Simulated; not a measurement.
**C₃H₅Cl₂In: a few steps of dynamics**

Aim: follow C₃H₅Cl₂In for 20 steps with a Langevin thermostat (300 K) and see how far bonds stretch and how energy moves between motion and potential.

The runs use an electronic-structure code, Gaussian basis; BLYP/def2-SVP with D4 dispersion.

**1. The relaxed structure**

The geometry comes from an earlier relaxation with PBE0-D4 in a triple-zeta def2 set; it is a stationary point, not always the lowest conformer. In takes the def2 core potential; no spin-orbit term is included.

11 atoms, charge 0, spin multiplicity 1.

Atoms are counted from 1 here; the program's logs count them from 0.

Bond lengths: C1–C2 1.325 Å, C1–H7 1.084 Å, C1–H8 1.087 Å, C2–C3 1.490 Å, C2–H9 1.091 Å, C3–In4 2.142 Å, C3–H10 1.095 Å, C3–H11 1.095 Å, In4–Cl5 2.323 Å, In4–Cl6 2.329 Å. Angles: C2–C1–H7 120.9°, C2–C1–H8 122.6°, H7–C1–H8 116.5°, C1–C2–C3 127.6°, C1–C2–H9 118.1°, C3–C2–H9 114.3°, C2–C3–In4 117.5°, C2–C3–H10 111.3°, C2–C3–H11 111.3°, In4–C3–H10 105.2°, In4–C3–H11 105.2°, H10–C3–H11 105.4°, C3–In4–Cl5 130.6°, C3–In4–Cl6 119.2°, Cl5–In4–Cl6 110.3°.

**2. The run**

File in.yaml:

```yaml
crystal:
  periodic: [false, false, false]
  atoms:
    - {symbol: C, position_ang: [-0.067904, -0.832681, -1.569374]}
    - {symbol: C, position_ang: [-0.368987, -1.221750, -0.339245]}
    - {symbol: C, position_ang: [-0.259402, -0.429556, 0.918012]}
    - {symbol: In, position_ang: [0.450765, 1.585358, 0.759835]}
    - {symbol: Cl, position_ang: [1.147051, 2.800966, -1.092834]}
    - {symbol: Cl, position_ang: [0.602811, 2.889439, 2.683640]}
    - {symbol: H, position_ang: [-0.189725, -1.504945, -2.410385]}
    - {symbol: H, position_ang: [0.310340, 0.161189, -1.793004]}
    - {symbol: H, position_ang: [-0.742888, -2.236569, -0.199155]}
    - {symbol: H, position_ang: [0.409822, -0.914837, 1.636633]}
    - {symbol: H, position_ang: [-1.226583, -0.353715, 1.426279]}
basis:
  gaussian: {orbitals: def2-SVP}
hamiltonian: {xc: {name: BLYP}, dispersion: d4}
md: {timestep: 1 fs, n_steps: 20, ensemble: nvt_langevin, temperature: 300, initial_velocities: maxwell_boltzmann, friction: 0.01, seed: 884}
```

Run with:

```sh
> dft run in.yaml --threads 4 --pin off --events-out ev --progress --plain --max-ram 11315MiB
```

The program printed (excerpt; [...] marks lines left out):

```text
Functional definition: BLYP
  name "BLYP"
  cite "Becke, Phys. Rev. A 38, 3098 (1988) doi:10.1103/PhysRevA.38.3098"
  cite "Lee, Yang & Parr, Phys. Rev. B 37, 785 (1988) doi:10.1103/PhysRevB.37.785"
[...]
1470 factors; their error is unknown
[...]
mean field -33400.07766098 eV, -1227.4302146551 hartree, gradient 4.0e-5 eV, S^2 0.000000; 0 other end points of the search recorded, 0 dependent functions left out
[...]
reference -33400.07804084 eV, -1227.4302286147 hartree; 39, 39 occupied and 90, 90 virtual orbitals, 1470 factors
md step     0: t =     0.00 fs  T =   272.7 K  F+E_penalty+E_count = -33400.70802386 eV  E_kin = 0.387780 eV  (30 SCF iters)
[...]
md step     5: t =     5.00 fs  T =   231.7 K  F+E_penalty+E_count = -33400.69109498 eV  E_kin = 0.329389 eV  (33 SCF iters, 3 dispersion substeps)
[...]
md step    10: t =    10.00 fs  T =   230.8 K  F+E_penalty+E_count = -33400.72852683 eV  E_kin = 0.328202 eV  (33 SCF iters, 3 dispersion substeps)
[...]
md step    15: t =    15.00 fs  T =   246.0 K  F+E_penalty+E_count = -33400.76175399 eV  E_kin = 0.349838 eV  (33 SCF iters, 3 dispersion substeps)
[...]
md step    19: t =    19.00 fs  T =   143.2 K  F+E_penalty+E_count = -33400.62817011 eV  E_kin = 0.203542 eV  (33 SCF iters, 3 dispersion substeps)
[...]
md step    20: t =    20.00 fs  T =   182.6 K  F+E_penalty+E_count = -33400.68573829 eV  E_kin = 0.259691 eV  (32 SCF iters, 3 dispersion substeps)
Total energy: -33400.68612286 eV, -1227.4525752170 hartree
Atom 0 at     0.009623    -0.923767    -1.667272 Å, force    -0.220480     0.659563    -1.015947 eV/Å
Atom 1 at    -0.300677    -1.297288    -0.419216 Å, force     0.028918    -0.476719     0.616498 eV/Å
Atom 2 at    -0.201650    -0.505224     0.873659 Å, force    -0.232988    -0.131086    -0.077048 eV/Å
Atom 3 at     0.459779     1.580824     0.773243 Å, force     0.047627     0.015522    -0.103979 eV/Å
Atom 4 at     1.153920     2.835595    -1.132052 Å, force     0.012647     0.005314    -0.119747 eV/Å
Atom 5 at     0.594799     2.972778     2.699755 Å, force    -0.013574     0.024481     0.123099 eV/Å
Atom 6 at    -0.231735    -1.647174    -2.501200 Å, force     0.425788     0.731817     0.486324 eV/Å
Atom 7 at     0.355236     0.127589    -1.923475 Å, force    -0.126208    -1.009138     0.111283 eV/Å
Atom 8 at    -0.715790    -2.335830    -0.350447 Å, force     0.154876     0.375726     0.410072 eV/Å
Atom 9 at     0.389059    -0.920596     1.714527 Å, force     0.472610    -0.356771    -0.337892 eV/Å
Atom 10 at    -1.181297    -0.431937     1.370420 Å, force    -0.549216     0.161292    -0.092662 eV/Å
Dipole moment:    -0.274293    -0.750198     0.025708 e Å
```

Run time: 37 s. Hardware: 4 threads of Intel Xeon Platinum 8259CL at 2.50GHz, shared host.

**3. The trajectory**

Step by step, with energies from the first frame:

| time (fs) | T (K) | potential (meV) | C1–H7 (Å) |
| --- | --- | --- | --- |
| 0.0 | 273 | 0.0 | 1.084 |
| 1.0 | 205 | 73.3 | 1.048 |
| 2.0 | 169 | 125.6 | 1.034 |
| 3.0 | 196 | 79.8 | 1.047 |
| 4.0 | 229 | 13.6 | 1.079 |
| 5.0 | 232 | 16.9 | 1.119 |
| 6.0 | 180 | 84.0 | 1.156 |
| 7.0 | 129 | 137.5 | 1.176 |
| 8.0 | 142 | 116.8 | 1.173 |
| 9.0 | 191 | 42.5 | 1.150 |
| 10.0 | 231 | -20.5 | 1.112 |
| 11.0 | 243 | -11.4 | 1.070 |
| 12.0 | 208 | 50.8 | 1.042 |
| 13.0 | 190 | 55.7 | 1.042 |
| 14.0 | 246 | -14.8 | 1.064 |
| 15.0 | 246 | -53.7 | 1.098 |
| 16.0 | 217 | -15.4 | 1.132 |
| 17.0 | 170 | 57.3 | 1.157 |
| 18.0 | 150 | 99.0 | 1.165 |
| 19.0 | 143 | 79.9 | 1.155 |
| 20.0 | 183 | 22.3 | 1.130 |

Positions (Å) and forces (eV/Å) at 20.0 fs:

```xyz
11

C     0.010   -0.924   -1.667   -0.220    0.660   -1.016
C    -0.301   -1.297   -0.419    0.029   -0.477    0.616
C    -0.202   -0.505    0.874   -0.233   -0.131   -0.077
In    0.460    1.581    0.773    0.048    0.016   -0.104
Cl    1.154    2.836   -1.132    0.013    0.005   -0.120
Cl    0.595    2.973    2.700   -0.014    0.024    0.123
H    -0.232   -1.647   -2.501    0.426    0.732    0.486
H     0.355    0.128   -1.923   -0.126   -1.009    0.111
H    -0.716   -2.336   -0.350    0.155    0.376    0.410
H     0.389   -0.921    1.715    0.473   -0.357   -0.338
H    -1.181   -0.432    1.370   -0.549    0.161   -0.093
```

**4. Summary of results**

| quantity | value |
| --- | --- |
| length | 20 steps of 1.0 fs |
| temperature, first and last frame | 273, 183 K |
| temperature, second half | mean 202 K, from 143 to 246 K |
| swing of the potential | 191 meV |
| range of C1–H7 | 1.034 to 1.176 Å |

**Reading.** The temperature starts at 273 K and ranges from 129 to 273 K; in so small a system it swings widely. C1–H7 swings most, by 0.14 Å; no bond breaks. A run of 20 fs gives no averages.
